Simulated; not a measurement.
# SrAlGeH: energy over the lattice constants a and c, part 3 of 3

How does the energy of SrAlGeH (P3m1, No. 156; 4 atoms in the cell) change over two coordinates at once? A grid of runs gives the map.

DFT LDA, scalar-relativistic, plane waves, PAW.

### 15 Energy over the grid

49 points were computed. Energies in meV/atom, from the relaxed crystal:

| lattice constant c (Å) ↓, lattice constant a (and b) (Å) → | 4.064 | 4.106 | 4.148 | 4.190 | 4.232 | 4.274 | 4.316 |
| --- | --- | --- | --- | --- | --- | --- | --- |
| 5.326 | 65 | 58 | 57 | 59 | 66 | 77 | 91 |
| 5.136 | 39 | 31 | 27 | 29 | 34 | 44 | 57 |
| 4.946 | 23 | 13 | 8 | 8 | 12 | 20 | 32 |
| 4.755 | 22 | 9 | 2 | 0 | 2 | 8 | 18 |
| 4.565 | 39 | 24 | 14 | 9 | 9 | 13 | 21 |
| 4.375 | 80 | 62 | 49 | 41 | 38 | 40 | 45 |
| 4.185 | 153 | 130 | 114 | 102 | 96 | 94 | 97 |

On the same grid, largest force on an atom (eV/Å):

```
lattice constant c (Å) ↓, lattice constant a (and b) (Å) →  4.064  4.106  4.148  4.190  4.232  4.274  4.316
                                                     5.326   0.49   0.48   0.48   0.48   0.49   0.49   0.49
                                                     5.136   0.44   0.42   0.42   0.41   0.42   0.42   0.42
                                                     4.946   0.33   0.29   0.27   0.26   0.26   0.27   0.27
                                                     4.755   0.09   0.06   0.03   0.00   0.02   0.03   0.04
                                                     4.565   0.39   0.40   0.40   0.41   0.43   0.45   0.47
                                                     4.375   0.98   0.99   1.00   1.02   1.05   1.07   1.09
                                                     4.185   1.81   1.82   1.84   1.88   1.92   1.95   1.97
```

### 16 Summary of results

This closing draws on all 3 parts. Changes of volume or cell count from the first structure of part 1.

| quantity | value |
| --- | --- |
| relaxed cell | a = 4.190 Å, b = 4.190 Å, c = 4.755 Å, α = 90.00°, β = 90.00°, γ = 120.00° |
| space group (0.01 Å) | P3m1 (No. 156) |
| volume | 18.07 Å³/atom |
| lowest point | (4.190 Å, 4.755 Å), 0 meV/atom |
| highest computed point | (4.064 Å, 4.185 Å), 153 meV/atom above the lowest |
| largest force on an atom (eV/Å) | 0.00 at (4.190 Å, 4.755 Å) to 1.97 at (4.316 Å, 4.185 Å); 0.00 at the lowest point |
| time for all points | 24 min on 1 thread, shared host |

What this shows: Relaxation lowered the volume by 7.6 %. The lowest computed point is at (4.190 Å, 4.755 Å), which is the relaxed crystal itself. No other kind of well shows on this grid. The highest computed point, (4.064 Å, 4.185 Å), lies 153 meV/atom above the lowest. Round the minimum the valley is somewhat tilted: raising lattice constant a (and b) shifts the best value of lattice constant c downwards (coupling k₁₂/√(k₁₁k₂₂) about 0.2).

Hardware used for the timed run behind this: one thread of Arm Neoverse N1. The machine was shared, and the program was a development build.
